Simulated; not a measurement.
# C2H6F2InN: single points with varied inputs, part 2 of 2

Gaussian basis; the settings change from run to run.

## 8. wB97X/def2-SVP

Set apart from the defaults: multiplicity 3, finite nuclei, high accuracy.

in.yaml

```yaml
crystal:
  periodic: [false, false, false]
  atoms:
    - {symbol: C, position_ang: [-0.470051, -0.650265, 1.220802]}
    - {symbol: N, position_ang: [0.115398, 0.039391, 0.095601]}
    - {symbol: C, position_ang: [1.106008, -0.737051, -0.611533]}
    - {symbol: In, position_ang: [-0.745288, 1.631644, -0.717075]}
    - {symbol: F, position_ang: [-0.098632, 2.490460, -2.328261]}
    - {symbol: F, position_ang: [-2.198443, 2.596162, 0.125976]}
    - {symbol: H, position_ang: [0.308336, -0.911505, 1.950980]}
    - {symbol: H, position_ang: [-0.970083, -1.584424, 0.925518]}
    - {symbol: H, position_ang: [-1.203808, -0.023338, 1.731250]}
    - {symbol: H, position_ang: [1.529734, -0.173637, -1.445178]}
    - {symbol: H, position_ang: [0.695302, -1.675750, -1.011606]}
    - {symbol: H, position_ang: [1.931527, -1.001718, 0.063525]}
basis:
  gaussian: {orbitals: def2-SVP, nuclear_model: gaussian}
magnetization: {spin_polarized: true, initial_magnetization: 2}
hamiltonian: {xc: {name: wB97X}}
accuracy: high
output: {forces: true}
```

Started as:

```sh
$ dft run in.yaml --threads 4 --pin off --events-out ev --progress --plain --max-ram 11315MiB
```

Standard output (excerpt; [...] marks lines left out):

```text
Functional definition: wB97X
  name "wB97X"
  cite "Chai & Head-Gordon, J. Chem. Phys. 128, 084106 (2008) doi:10.1063/1.2834918"
  cite "Becke, J. Chem. Phys. 107, 8554 (1997) doi:10.1063/1.475007"
[...]
  # The coefficients of nought are those of the uniform gas.
[...]
      + exact_x_lr(omega)
[...]
      + integral(e_c_pw_opposite_spin*poly(b97_u_opposite, 1, cos1, cos2, cos3, cos4))
3096 factors; integrals over basis functions are off by at most 8.8e-9 eV
499 factors; integrals over basis functions are off by at most 2.6e-9 eV
[...]
mean field -14258.83781122 eV, -524.0026245750 hartree, gradient 9.1e-8 eV, S^2 2.009011; 0 other end points of the search recorded, 0 dependent functions left out
[...]
reference -14258.83780702 eV, -524.0026244205 hartree; 33, 31 occupied and 93, 95 virtual orbitals, 3096 factors
Total energy: -14258.83780702 eV, -524.0026244205 hartree
[...]
Atom 2 at     1.106008    -0.737051    -0.611533 Å, force     0.334137     0.335011     0.154184 eV/Å
Atom 3 at    -0.745288     1.631644    -0.717075 Å, force    -2.513816     3.285114    -2.314112 eV/Å
Atom 4 at    -0.098632     2.490460    -2.328261 Å, force     0.882985     0.710126    -1.272880 eV/Å
Atom 5 at    -2.198443     2.596162     0.125976 Å, force    -1.080622     0.799682     1.029881 eV/Å
Atom 6 at     0.308336    -0.911505     1.950980 Å, force     0.186164    -0.134865     0.061115 eV/Å
Atom 7 at    -0.970083    -1.584424     0.925518 Å, force     0.054529    -0.114887    -0.273952 eV/Å
Atom 8 at    -1.203808    -0.023338     1.731250 Å, force    -0.247638     0.310051    -0.029872 eV/Å
Atom 9 at     1.529734    -0.173637    -1.445178 Å, force    -0.051958     0.299608    -0.257235 eV/Å
Atom 10 at     0.695302    -1.675750    -1.011606 Å, force    -0.268618    -0.096591     0.100563 eV/Å
Atom 11 at     1.931527    -1.001718     0.063525 Å, force     0.082642    -0.129637     0.182475 eV/Å
Dipole moment:     0.885703    -1.703607     0.838139 e Å
```

Run time: 49 s. Hardware: 4 threads of Arm Neoverse V2, shared host; peak memory 1.7 GiB.

Largest force 6.529 eV/Å, dipole 10.06 D, ⟨S²⟩ 2.009.

## 9. wB97/def2-mTZVPP

Options: charge +1, multiplicity 2, restricted open-shell orbitals.

Edit in.yaml of step 8 so:

```diff
@@ -16,6 +16,6 @@
 basis:
-  gaussian: {orbitals: def2-SVP, nuclear_model: gaussian}
-magnetization: {spin_polarized: true, initial_magnetization: 2}
-hamiltonian: {xc: {name: wB97X}}
-accuracy: high
+  gaussian: {orbitals: def2-mTZVPP}
+total_charge: 1
+magnetization: {spin_polarized: false, initial_magnetization: 1}
+hamiltonian: {xc: {name: wB97}}
 output: {forces: true}
```

The command is unchanged.

Standard output (excerpt; [...] marks lines left out):

```text
Functional definition: wB97
  name "wB97"
  cite "Chai & Head-Gordon, J. Chem. Phys. 128, 084106 (2008) doi:10.1063/1.2834918"
  cite "Becke, J. Chem. Phys. 107, 8554 (1997) doi:10.1063/1.475007"
[...]
  # The coefficients of nought are those of the uniform gas.
[...]
      + integral(e_c_pw_opposite_spin*poly(b97_u_opposite, 1, cos1, cos2, cos3, cos4))
1538 factors; their error is unknown
542 factors; integrals over basis functions are off by at most 2.2e-5 eV
[...]
mean field -14265.12639008 eV, -524.2337255854 hartree, gradient 7.9e-5 eV, S^2 0.750000; 0 other end points of the search recorded, 0 dependent functions left out
[...]
reference -14265.12637511 eV, -524.2337250355 hartree; 32, 31 occupied and 144, 145 virtual orbitals, 1538 factors
Total energy: -14265.12637511 eV, -524.2337250355 hartree
[...]
Atom 2 at     1.106008    -0.737051    -0.611533 Å, force     0.762732     0.386470    -0.409856 eV/Å
Atom 3 at    -0.745288     1.631644    -0.717075 Å, force    -1.349357     3.254051    -1.304560 eV/Å
Atom 4 at    -0.098632     2.490460    -2.328261 Å, force     0.055902    -0.541530     0.353252 eV/Å
Atom 5 at    -2.198443     2.596162     0.125976 Å, force     0.334563    -0.555743     0.027546 eV/Å
Atom 6 at     0.308336    -0.911505     1.950980 Å, force     0.115330    -0.063077    -0.163046 eV/Å
Atom 7 at    -0.970083    -1.584424     0.925518 Å, force     0.194308     0.024823    -0.298774 eV/Å
Atom 8 at    -1.203808    -0.023338     1.731250 Å, force    -0.045522     0.089420    -0.046663 eV/Å
Atom 9 at     1.529734    -0.173637    -1.445178 Å, force    -0.049318     0.089865    -0.042959 eV/Å
Atom 10 at     0.695302    -1.675750    -1.011606 Å, force    -0.265346     0.050470     0.234678 eV/Å
Atom 11 at     1.931527    -1.001718     0.063525 Å, force    -0.146031    -0.049076     0.141649 eV/Å
Dipole moment:     0.784054    -1.849258     0.754192 e Å
```

Run time: 13 s. Hardware: 4 threads of Arm Neoverse V2, shared host; peak memory 0.64 GiB.

Largest force 3.757 eV/Å.

## 10. B3LYP/def2-mTZVPP

This run has coordinates scaled by 1.25, D3(BJ) with three-body dispersion, relativity set to none.

in.yaml

```yaml
crystal:
  periodic: [false, false, false]
  atoms:
    - {symbol: C, position_ang: [-0.587564, -0.812831, 1.526002]}
    - {symbol: N, position_ang: [0.144247, 0.049238, 0.119501]}
    - {symbol: C, position_ang: [1.382510, -0.921313, -0.764416]}
    - {symbol: In, position_ang: [-0.931610, 2.039555, -0.896344]}
    - {symbol: F, position_ang: [-0.123290, 3.113075, -2.910326]}
    - {symbol: F, position_ang: [-2.748054, 3.245203, 0.157470]}
    - {symbol: H, position_ang: [0.385420, -1.139381, 2.438725]}
    - {symbol: H, position_ang: [-1.212603, -1.980530, 1.156898]}
    - {symbol: H, position_ang: [-1.504760, -0.029172, 2.164063]}
    - {symbol: H, position_ang: [1.912167, -0.217046, -1.806472]}
    - {symbol: H, position_ang: [0.869128, -2.094688, -1.264508]}
    - {symbol: H, position_ang: [2.414409, -1.252148, 0.079406]}
basis:
  gaussian: {orbitals: def2-mTZVPP}
hamiltonian: {xc: {name: B3LYP}, dispersion: d3bjatm, pseudopotentials: {relativity: none}}
output: {forces: true}
```

Same command.

Standard output (excerpt; [...] marks lines left out):

```text
Functional definition: B3LYP
  name "B3LYP"
  cite "Stephens, Devlin, Chabalowski & Frisch, J. Phys. Chem. 98, 11623 (1994) doi:10.1021/j100096a001"
  cite "Becke, Phys. Rev. A 38, 3098 (1988) doi:10.1103/PhysRevA.38.3098"
  cite "Lee, Yang & Parr, Phys. Rev. B 37, 785 (1988) doi:10.1103/PhysRevB.37.785"
  cite "Vosko, Wilk & Nusair, Can. J. Phys. 58, 1200 (1980) doi:10.1139/p80-159"
[...]
1719 factors; integrals over basis functions are off by at most 5.1e-4 eV
[...]
mean field -14266.01666006 eV, -524.2664424037 hartree, gradient 5.1e-5 eV, S^2 0.000000; 0 other end points of the search recorded, 0 dependent functions left out
[...]
reference -14266.01700800 eV, -524.2664551903 hartree; 32, 32 occupied and 144, 144 virtual orbitals, 1719 factors
Total energy: -14266.41504023 eV, -524.2810826050 hartree
[...]
Atom 2 at     1.382510    -0.921313    -0.764416 Å, force     0.273927    -1.049961    -0.931277 eV/Å
Atom 3 at    -0.931610     2.039555    -0.896344 Å, force    -0.670032     0.482773    -0.584425 eV/Å
Atom 4 at    -0.123290     3.113075    -2.910326 Å, force    -0.867281    -1.313882     2.474458 eV/Å
Atom 5 at    -2.748054     3.245203     0.157470 Å, force     2.250613    -1.469984    -1.170752 eV/Å
Atom 6 at     0.385420    -1.139381     2.438725 Å, force    -2.865086     1.254064    -3.254777 eV/Å
Atom 7 at    -1.212603    -1.980530     1.156898 Å, force     2.065886     3.840171     1.080568 eV/Å
Atom 8 at    -1.504760    -0.029172     2.164063 Å, force     3.111545    -2.344828    -2.375765 eV/Å
Atom 9 at     1.912167    -0.217046    -1.806472 Å, force    -1.990527    -2.064706     3.549417 eV/Å
Atom 10 at     0.869128    -2.094688    -1.264508 Å, force     1.558103     3.866564     1.674437 eV/Å
Atom 11 at     2.414409    -1.252148     0.079406 Å, force    -3.584813     1.297133    -2.416801 eV/Å
Dipole moment:     0.637873    -1.387127     0.607327 e Å
```

Run time: 4.2 s. Hardware: 4 threads of Arm Neoverse V2, shared host.

Largest force 4.563 eV/Å, dipole 7.89 D.

## 11. The runs in one table

| level | charge | multiplicity | geometry | functions | energy (eV) | time |
| --- | --- | --- | --- | --- | --- | --- |
| revPBE0/def2-SVP | -1 | 2 | scaled, point charge | 126 | -14256.600 | 12 s |
| PBE-QIDH/def2-mTZVP | 0 | 1 | relaxed | 149 | -14253.993 | 12 s |
| RPBE/def2-TZVPD | 0 | 1 | relaxed | 301 | -14275.917 | 5.5 s |
| r2SCAN0/def2-TZVP | -1 | 2 | shaken | 241 | -14252.717 | 64 s |
| BHLYP/def2-TZVPP | 0 | 1 | relaxed | 289 | -14268.572 | 10 s |
| B97M-V/ANO-RCC-VTZP | -1 | 2 | shaken, point charge | 302 | -169108.302 | 5.8 min |
| wB97X/def2-SVP | 0 | 3 | relaxed | 126 | -14258.838 | 49 s |
| wB97/def2-mTZVPP | 1 | 2 | relaxed | 176 | -14265.126 | 13 s |
| B3LYP/def2-mTZVPP | 0 | 1 | scaled | 176 | -14266.415 | 4.2 s |

## 12. Results

The summary covers parts 1 to 2.

| quantity | value |
| --- | --- |
| runs | 9 |
| quickest | B3LYP/def2-mTZVPP, 4.2 s |
| slowest | B97M-V/ANO-RCC-VTZP, 5.8 min |
| spread of total energies, same state and geometry | 21.9 eV |
| dipole, same state and geometry | 3.83 to 4.02 D |

In words: Run time spans a factor of 84, from B3LYP/def2-mTZVPP to B97M-V/ANO-RCC-VTZP. The jobs differ in tasks and options as well as level. The totals spread over 22 eV; they can't be compared across methods or bases. At that geometry and state the dipole changes by 5 % between the lowest and highest value.
